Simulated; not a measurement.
## SrP2Os2: the effect of target pressure

SrP2Os2:

```
Os Sr P
1.0
    -2.02943    2.02943    5.69928
     2.02943   -2.02943    5.69928
     2.02943    2.02943   -5.69928
Os Sr P
2 1 2
Direct
  0.25000 0.75000 0.50000
  0.75000 0.25000 0.50000
  0.00000 0.00000 0.00000
  0.65015 0.65015 0.00000
  0.34985 0.34985 0.00000
```

The cell comes from a database or a generator and needn't be the stable form of this composition.

Alike in all runs:

```yaml
Program: an electronic-structure code
Task: relaxation of cell and atoms
Functional: PBEsol
Potentials_or_basis: built-in PAW
Cutoff: "420 eV (not typed: the program's choice for these potentials)"
k_mesh: 9 × 9 × 9
Occupations: fermi-dirac, width 0.05 eV
Spin: no spin polarisation
```

Each run relaxes the cell or the atoms first.

```csv
target pressure,relaxed volume (Å³/atom)
0 GPa,?
2 GPa,17.60
5 GPa,16.85
10 GPa,15.89
20 GPa,15.01
30 GPa,14.41
```

**Question.** What does the run with target pressure 0 GPa give?

**Answer.** Relaxed volume 18.04 Å³/atom.

Worked out: A parabola through the other rows of the relaxed volume, of slope -0.23 Å³/atom per GPa there, extrapolates to 17.95 Å³/atom, against the run's 18.04.

Caveats: the plane-wave basis is chosen anew once the cell has moved, so the energies of steps on either side of that aren't comparable; the PAW data sets come from PBE, with cores solved anew for the run's functional, which leaves a small shift of forces and pressure; the volume moved by over 15 % (some runs).

Timing: 6 timed runs behind this (PBEsol cell relaxation; inputs of 5 atoms) took 38 to 60 s of wall time each (median 49 s), on 2 threads of Arm Neoverse V2. Launch command: `dft run input.yaml --threads 2 --pin off --max-ram 5632MiB --backend cpu --events-out ev --progress --plain --runs-dir out`. The hosts were shared, so the times are rough. The program was a development build.
